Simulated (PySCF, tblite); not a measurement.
# C9H12O3S: NMR shifts, part 1 of 2

What do calculations give for the NMR shifts of C9H12O3S (`CCOS(=O)(=O)c1ccc(C)cc1`)?

Programs: tblite 0.8.0 and PySCF 2.14.0, with routines of our own; each step states its level. All values are computed. Atoms count from 0.

**Measured values to compare with.**

Pretsch, Buehlmann, Badertscher, Structure Determination of Organic Compounds, 4th ed. (2009) reports, for a solution: $^{13}$C shift of C1 against TMS 66.9 ppm; $^{13}$C shift of C0 against TMS 14.7 ppm; $^{1}$H shift of H16, H17 against TMS 4.07 ppm; $^{1}$H shift of H13, H14, H15 against TMS 1.3 ppm.

The runs below are set against these values where they give the same quantity.

### Step 1. The starting structure

25 atoms, charge 0, multiplicity 1; geometry from: force field, distance geometry or constructed start.

### Step 2. Relaxing the molecule with GFN2-xTB

The job: settings as JSON, then the geometry in Å.

```
{"job": {"kind": "relax", "xc": "GFN2-xTB", "basis": "xTB"}, "charge": 0, "multiplicity": 1}
C      3.870000     0.786800     0.535100
C      2.935400    -0.396400     0.696100
O      2.377300    -0.709200    -0.559100
S      1.188600    -1.824200    -0.635100
O      1.323400    -2.710500     0.519300
O      1.142400    -2.355400    -1.980400
C     -0.296700    -0.877000    -0.409800
C     -1.235900    -1.261300     0.550000
C     -2.386200    -0.494200     0.724000
C     -2.595600     0.664900    -0.038400
C     -3.850500     1.470100     0.125500
C     -1.645000     1.028400    -1.004200
C     -0.493700     0.265300    -1.180900
H      3.318300     1.653800     0.148900
H      4.325600     1.064500     1.489900
H      4.652500     0.564400    -0.182000
H      2.148200    -0.151500     1.420900
H      3.502300    -1.265100     1.070300
H     -1.093600    -2.155600     1.154100
H     -3.125500    -0.798600     1.464400
H     -3.670300     2.530900    -0.098600
H     -4.628300     1.094100    -0.541400
H     -4.207400     1.423800     1.166200
H     -1.802600     1.909000    -1.622600
H      0.240700     0.557600    -1.936700
```

Launch:

```console
$ OMP_NUM_THREADS=2 python large_run.py task.json out
```

One launch serves the whole session: the jobs run in the order shown.

Standard output:

```text
step      E/eV     max force
  0   -1111.07099    1.522
  1   -1111.14253    0.815
  2   -1111.16807    0.607
  3   -1111.18750    0.428
  4   -1111.19236    0.280
  5   -1111.19590    0.261
  6   -1111.20023    0.145
  7   -1111.20161    0.094
  8   -1111.20225    0.058
  9   -1111.20324    0.076
 10   -1111.20388    0.088
 11   -1111.20493    0.087
 12   -1111.20565    0.074
 13   -1111.20650    0.079
 14   -1111.20749    0.095
 15   -1111.20851    0.093
 16   -1111.20926    0.068
 17   -1111.20972    0.044
 18   -1111.21007    0.039
 19   -1111.21050    0.053
 20   -1111.21098    0.062
 21   -1111.21146    0.049
 22   -1111.21192    0.040
 23   -1111.21234    0.040
 24   -1111.21277    0.046
 25   -1111.21329    0.056
 26   -1111.21400    0.070
 27   -1111.21496    0.070
 28   -1111.21611    0.070
 29   -1111.21729    0.065
 30   -1111.21827    0.069
 31   -1111.21900    0.071
 32   -1111.21954    0.054
 33   -1111.21990    0.032
 34   -1111.22012    0.029
 35   -1111.22029    0.029
 36   -1111.22046    0.033
 37   -1111.22067    0.030
 38   -1111.22091    0.034
 39   -1111.22116    0.036
 40   -1111.22141    0.039
 41   -1111.22169    0.035
 42   -1111.22202    0.042
 43   -1111.22239    0.052
 44   -1111.22275    0.053
 45   -1111.22314    0.049
 46   -1111.22361    0.046
 47   -1111.22415    0.053
 48   -1111.22468    0.049
 49   -1111.22513    0.046
 50   -1111.22549    0.043
 51   -1111.22580    0.041
 52   -1111.22606    0.038
 53   -1111.22631    0.042
 54   -1111.22661    0.050
 55   -1111.22704    0.048
 56   -1111.22759    0.066
 57   -1111.22817    0.056
 58   -1111.22866    0.052
 59   -1111.22907    0.054
 60   -1111.22953    0.052
 61   -1111.23031    0.061
 62   -1111.23089    0.049
 63   -1111.23171    0.061
 64   -1111.23257    0.072
 65   -1111.23359    0.108
 66   -1111.23458    0.074
 67   -1111.23537    0.116
 68   -1111.23624    0.064
 69   -1111.23722    0.067
 70   -1111.23814    0.068
 71   -1111.23885    0.067
 72   -1111.23938    0.045
 73   -1111.23982    0.062
 74   -1111.24024    0.066
 75   -1111.24072    0.081
 76   -1111.24127    0.038
 77   -1111.24156    0.035
 78   -1111.24179    0.027
 79   -1111.24193    0.027
 80   -1111.24211    0.029
 81   -1111.24231    0.034
 82   -1111.24252    0.038
 83   -1111.24271    0.046
 84   -1111.24291    0.043
 85   -1111.24312    0.035
 86   -1111.24329    0.022
 87   -1111.24340    0.021
 88   -1111.24349    0.026
 89   -1111.24358    0.031
 90   -1111.24369    0.031
 91   -1111.24385    0.026
 92   -1111.24402    0.027
 93   -1111.24418    0.029
 94   -1111.24436    0.028
 95   -1111.24460    0.031
 96   -1111.24491    0.039
 97   -1111.24523    0.044
 98   -1111.24552    0.045
 99   -1111.24583    0.041
100   -1111.24617    0.039
101   -1111.24648    0.039
102   -1111.24672    0.045
103   -1111.24690    0.027
104   -1111.24705    0.027
105   -1111.24718    0.019
```

Step by step:

| step | energy from step 0 (eV) | largest force (eV/Å) |
| --- | --- | --- |
| 0 | 0.0000 | 1.5219 |
| 1 | -0.0715 | 0.8145 |
| 2 | -0.0971 | 0.6076 |
| 3 | -0.1165 | 0.4287 |
| 4 | -0.1214 | 0.2808 |
| 5 | -0.1249 | 0.2608 |
| 6 | -0.1292 | 0.1451 |
| 7 | -0.1306 | 0.0940 |
| 8 | -0.1313 | 0.0577 |
| 16 | -0.1383 | 0.0680 |
| 24 | -0.1418 | 0.0461 |
| 33 | -0.1489 | 0.0318 |
| 41 | -0.1507 | 0.0353 |
| 50 | -0.1545 | 0.0429 |
| 58 | -0.1577 | 0.0517 |
| 67 | -0.1644 | 0.1157 |
| 75 | -0.1697 | 0.0812 |
| 84 | -0.1719 | 0.0439 |
| 92 | -0.1730 | 0.0272 |
| 101 | -0.1755 | 0.0384 |
| 102 | -0.1757 | 0.0449 |
| 103 | -0.1759 | 0.0262 |
| 104 | -0.1761 | 0.0274 |
| 105 | -0.1762 | 0.0188 |

Distances of close pairs at the start and the end, largest changes first:

| bond | before (Å) | after (Å) | change (Å) |
| --- | --- | --- | --- |
| S3–O4 | 1.462 | 1.433 | -0.029 |
| S3–O5 | 1.447 | 1.424 | -0.023 |
| O2–S3 | 1.632 | 1.612 | -0.020 |
| C6–C7 | 1.397 | 1.379 | -0.018 |
| C12–H24 | 1.094 | 1.078 | -0.015 |
| C10–H22 | 1.101 | 1.086 | -0.015 |
| C8–C9 | 1.403 | 1.391 | -0.012 |
| C6–C12 | 1.392 | 1.380 | -0.012 |

The next job starts from the end point, and lists it.

### Step 3. Geometry optimisation at PBE0-D3(BJ)/def2-SVP

The job: settings as JSON, then the geometry in Å.

```
{"job": {"xc": "PBE0", "basis": "def2-SVP", "d3": "d3bj", "grid": 1, "kind": "geom"}, "charge": 0, "multiplicity": 1}
C      3.770838     0.707614     0.718519
C      2.576046    -0.231942     0.685476
O      2.338773    -0.633610    -0.651889
S      1.249051    -1.805222    -0.845986
O      1.443626    -2.802673     0.163766
O      1.316246    -2.176317    -2.219633
C     -0.252916    -0.907052    -0.524686
C     -1.010598    -1.176765     0.594988
C     -2.135486    -0.407787     0.847293
C     -2.489951     0.629963    -0.008781
C     -3.700562     1.468975     0.258749
C     -1.706489     0.878492    -1.134352
C     -0.588714     0.108623    -1.397174
H      3.580635     1.566693     0.080363
H      3.942168     1.045505     1.736665
H      4.657654     0.196054     0.356397
H      1.677949     0.272585     1.070152
H      2.753627    -1.129529     1.288166
H     -0.707213    -1.979354     1.248227
H     -2.739736    -0.611614     1.719361
H     -3.500878     2.515291     0.037742
H     -4.522986     1.147009    -0.379664
H     -4.016350     1.378699     1.294385
H     -1.976176     1.683881    -1.802028
H      0.034882     0.276970    -2.260658
```

Standard output:

```text
step   0  E = -972.66548566  max force = 0.029340
step   1  E = -972.66980347  max force = 0.004761
step   2  E = -972.66995218  max force = 0.002660
step   3  E = -972.67003803  max force = 0.002075
step   4  E = -972.67009381  max force = 0.000742
step   5  E = -972.67011384  max force = 0.001989
step   6  E = -972.67015897  max force = 0.001555
step   7  E = -972.67013765  max force = 0.001031
step   8  E = -972.67013622  max force = 0.000668
step   9  E = -972.67014680  max force = 0.000458
step  10  E = -972.67015476  max force = 0.000692
step  11  E = -972.67016795  max force = 0.000435
optimisation converged
```

It took 4.2 min on 2 threads of Arm Neoverse N1, shared host; peak memory 1.4 GiB.

The steps of the relaxation:

| step | energy from step 0 (eV) | largest force component (eV/Å) |
| --- | --- | --- |
| 0 | 0.0000 | 1.5087 |
| 1 | -0.1175 | 0.2448 |
| 2 | -0.1215 | 0.1368 |
| 3 | -0.1239 | 0.1067 |
| 4 | -0.1254 | 0.0382 |
| 5 | -0.1259 | 0.1023 |
| 6 | -0.1272 | 0.0800 |
| 7 | -0.1266 | 0.0530 |
| 8 | -0.1265 | 0.0343 |
| 9 | -0.1268 | 0.0236 |
| 10 | -0.1271 | 0.0356 |
| 11 | -0.1274 | 0.0224 |

Close pairs (by a distance rule), those that changed most:

| bond | before (Å) | after (Å) | change (Å) |
| --- | --- | --- | --- |
| S3–O4 | 1.433 | 1.453 | +0.021 |
| S3–O5 | 1.424 | 1.445 | +0.020 |
| C6–C12 | 1.380 | 1.395 | +0.014 |
| C0–C1 | 1.520 | 1.507 | -0.014 |
| C6–C7 | 1.379 | 1.392 | +0.014 |
| C0–H14 | 1.086 | 1.100 | +0.014 |
| C0–H15 | 1.086 | 1.100 | +0.014 |
| C12–H24 | 1.078 | 1.092 | +0.013 |

The final coordinates are the input of the step that follows.

| at the end point | value |
| --- | --- |
| point group (found at 0.08 Å tolerance) | C1 |
| rotational constants (GHz, main isotopes) | 1.246, 0.426, 0.388 |
| dipole moment (D) | 5.62 |

### Step 4. NMR shifts: GIAO PBE0/pcSseg-2

The job: settings as JSON, then the geometry in Å.

```
{"job": {"kind": "nmr", "xc": "PBE0", "basis": "pcSseg-2", "pop": true}, "charge": 0, "multiplicity": 1}
C      3.676700     0.219271     0.772920
C      2.428408    -0.624208     0.775190
O      2.077248    -0.874047    -0.587989
S      0.880772    -1.925327    -0.887539
O      0.948980    -2.992727     0.096512
O      0.975845    -2.174450    -2.307635
C     -0.563649    -0.960664    -0.560892
C     -1.229923    -1.106728     0.652723
C     -2.359047    -0.330230     0.898907
C     -2.831891     0.582374    -0.050981
C     -4.066027     1.395016     0.203198
C     -2.140767     0.700906    -1.266442
C     -1.012604    -0.064289    -1.530596
H      3.504110     1.176329     0.260064
H      3.990556     0.428156     1.806208
H      4.494738    -0.305957     0.259234
H      1.593080    -0.102632     1.276709
H      2.587525    -1.586277     1.286146
H     -0.868743    -1.835043     1.381298
H     -2.888597    -0.440067     1.848798
H     -3.942910     2.431137    -0.145202
H     -4.928197     0.971280    -0.337851
H     -4.323430     1.417853     1.271084
H     -2.500511     1.403941    -2.022388
H     -0.481931     0.013505    -2.481494
```

Method: GIAO PBE0/pcSseg-2 NMR shielding, non-relativistic, gas phase.

Standard output:

```text
start: PBE on a coarse grid of 21189 points
cycle   1  E = -973.0299082482  dE =  2.275e+00  |g| = 1.460e+00  |ddm| = 4.203e+00
cycle   2  E = -971.2533112506  dE =  1.777e+00  |g| = 3.414e+00  |ddm| = 1.070e+01
cycle   3  E = -973.3410006549  dE = -2.088e+00  |g| = 5.868e-01  |ddm| = 9.833e+00
cycle   4  E = -973.4073750373  dE = -6.637e-02  |g| = 2.779e-01  |ddm| = 1.124e+00
cycle   5  E = -973.4211119307  dE = -1.374e-02  |g| = 1.249e-01  |ddm| = 3.036e-01
cycle   6  E = -973.4247604669  dE = -3.649e-03  |g| = 2.834e-02  |ddm| = 1.193e-01
cycle   7  E = -973.4249263233  dE = -1.659e-04  |g| = 1.299e-02  |ddm| = 3.729e-02
cycle   8  E = -973.4249614369  dE = -3.511e-05  |g| = 4.804e-03  |ddm| = 1.617e-02
final grid: 193070 points
cycle   9  E = -973.4764583181  dE = -9.811e-03  |g| = 7.913e-02  |ddm| = 5.892e-01
cycle  10  E = -973.4742696852  dE =  2.189e-03  |g| = 1.346e-01  |ddm| = 2.991e-01
cycle  11  E = -973.4776521673  dE = -3.382e-03  |g| = 1.518e-02  |ddm| = 2.178e-01
cycle  12  E = -973.4776919753  dE = -3.981e-05  |g| = 6.927e-03  |ddm| = 2.319e-02
cycle  13  E = -973.4777026615  dE = -1.069e-05  |g| = 1.830e-03  |ddm| = 7.551e-03
cycle  14  E = -973.4777038902  dE = -1.229e-06  |g| = 4.650e-04  |ddm| = 2.437e-03
cycle  15  E = -973.4777039615  dE = -7.135e-08  |g| = 1.415e-04  |ddm| = 9.019e-04
cycle  16  E = -973.4777034557  dE =  5.058e-07  |g| = 5.183e-05  |ddm| = 1.446e-03
converged SCF energy = -973.4777034557

GIAO shielding tensors (ppm)
atom      isotropic    diamagn.    paramagn.     s11        s22        s33       span
  0 C      168.090     236.798     -68.708    154.045    165.852    184.373     30.327
  1 C      118.540     247.885    -129.345     87.381    103.849    164.391     77.009
  2 O      113.587     396.285    -282.698      1.919     68.171    270.671    268.753
  3 S      156.060    1049.380    -893.321     -8.749    130.512    346.416    355.166
  4 O      115.449     393.269    -277.820     93.255    120.682    132.409     39.154
  5 O      110.940     391.036    -280.096     72.075    119.001    141.745     69.670
  6 C       39.872     261.479    -221.607    -42.020     29.522    132.114    174.134
  7 C       45.193     257.838    -212.645    -60.423     23.159    172.842    233.265
  8 C       46.663     257.989    -211.326    -57.891     39.503    158.376    216.267
  9 C       28.659     256.304    -227.645    -78.423     -9.491    173.891    252.314
 10 C      160.224     234.037     -73.813    139.207    154.367    187.099     47.892
 11 C       44.649     258.583    -213.934    -62.186     33.353    162.780    224.965
 12 C       45.201     259.169    -213.969    -59.826     20.937    174.491    234.318
 13 H       30.189      30.939      -0.750     25.764     29.206     35.597      9.833
 14 H       30.301      27.535       2.766     26.111     27.459     37.333     11.222
 15 H       29.903      26.881       3.023     25.889     27.982     35.840      9.951
 16 H       28.134      38.091      -9.957     22.356     30.350     31.695      9.339
 17 H       27.126      32.092      -4.966     22.547     28.513     30.319      7.772
 18 H       23.157      35.319     -12.162     19.180     21.287     29.004      9.824
 19 H       23.792      34.148     -10.357     20.015     22.949     28.411      8.396
 20 H       28.723      26.899       1.824     23.898     28.101     34.169     10.272
 21 H       28.554      23.482       5.072     24.828     26.359     34.475      9.646
 22 H       28.994      26.899       2.094     23.944     28.827     34.211     10.267
 23 H       23.660      33.680     -10.020     19.889     22.642     28.450      8.561
 24 H       23.070      35.458     -12.388     18.913     21.366     28.931     10.018
```

Run time: 98 s. Hardware: 2 threads of Arm Neoverse N1, shared host; peak memory 1.6 GiB.

The references, computed at this level on geometries of the same kind, shield at (ppm): $^{1}$H TMS 31.25, $^{13}$C TMS 184.1, $^{17}$O H2O 328.2, $^{33}$S CS2 503. Their shielding less the atom's gives the shift. The references are single molecules in the gas phase, so shifts against H2O, NH3, PH3, H3PO4 or CFCl3 are not on the usual liquid scales and can be off by tens of ppm. Atoms listed in one row are averaged.

| atoms | environment | σ (ppm) | δ (ppm) | measured |
| --- | --- | --- | --- | --- |
| C9 | substituted aromatic carbon | 28.7 | 155.5 | – |
| C6 | aromatic carbon bearing sulfur | 39.9 | 144.3 | – |
| C7, C12 | aromatic CH | 45.2 | 138.9 | – |
| C8, C11 | aromatic CH | 45.7 | 138.5 | – |
| C1 | sp3 CH2 bonded to O | 118.5 | 65.6 | 66.9 |
| C10 | methyl carbon on an aromatic ring | 160.2 | 23.9 | – |
| C0 | methyl carbon | 168.1 | 16.0 | 14.7 |
| H18, H24 | hydrogen on an aromatic CH | 23.11 | 8.13 | – |
| H19, H23 | hydrogen on an aromatic CH | 23.73 | 7.52 | – |
| H16, H17 | hydrogen on an sp3 CH2 bonded to O | 27.63 | 3.61 | 4.07 |
| H20, H21, H22 | hydrogen on a methyl carbon on an aromatic ring | 28.76 | 2.49 | – |
| H13, H14, H15 | hydrogen on a methyl carbon | 30.13 | 1.11 | 1.30 |
| O4, O5 | S=O oxygen | 113.2 | 215.0 | – |
| O2 | oxygen bonded to C, S | 113.6 | 214.6 | – |
| S3 | sulfonyl sulfur | 156 | 347 | – |

Measured data from: solution, not stated per compound (mostly CDCl3 or CCl4); Pretsch, Buehlmann, Badertscher, Structure Determination of Organic Compounds, 4th ed. (2009), against TMS.

Charges from the same density, by scheme (e):

| atoms | Mulliken | IAO | Hirshfeld | ESP fit |
| --- | --- | --- | --- | --- |
| C0 | -0.07 | -0.43 | -0.12 | -0.51 |
| C1 | 0.14 | -0.06 | 0.00 | 0.42 |
| O2 | -0.40 | -0.61 | -0.13 | -0.38 |
| S3 | 0.95 | 2.21 | 0.52 | 0.93 |
| O4, O5 | -0.48 | -0.88 | -0.29 | -0.47 |
| C6 | -0.12 | -0.27 | -0.04 | -0.09 |
| C7, C12 | 0.02 | -0.13 | -0.04 | -0.08 |
| C8, C11 | -0.15 | -0.16 | -0.05 | -0.28 |
| C9 | 0.24 | 0.04 | 0.02 | 0.41 |
| C10 | -0.06 | -0.43 | -0.12 | -0.65 |

Mayer bond orders: C0–C1 0.97, C1–O2 0.84, O2–S3 0.99, S3–O4 1.77, S3–O5 1.79, S3–C6 0.95, C6–C7 1.32, C7–C8 1.42, C8–C9 1.34, C9–C10 0.99, C9–C11 1.35, C11–C12 1.46, C12–C6 1.36.

Ring of atoms C6, C7, C8, C9, C11, C12: NICS(0) -9.0, NICS(1) -10.1, NICS(1)zz -27.4 ppm (means of both faces).

(Continued in part 2 of 2.)
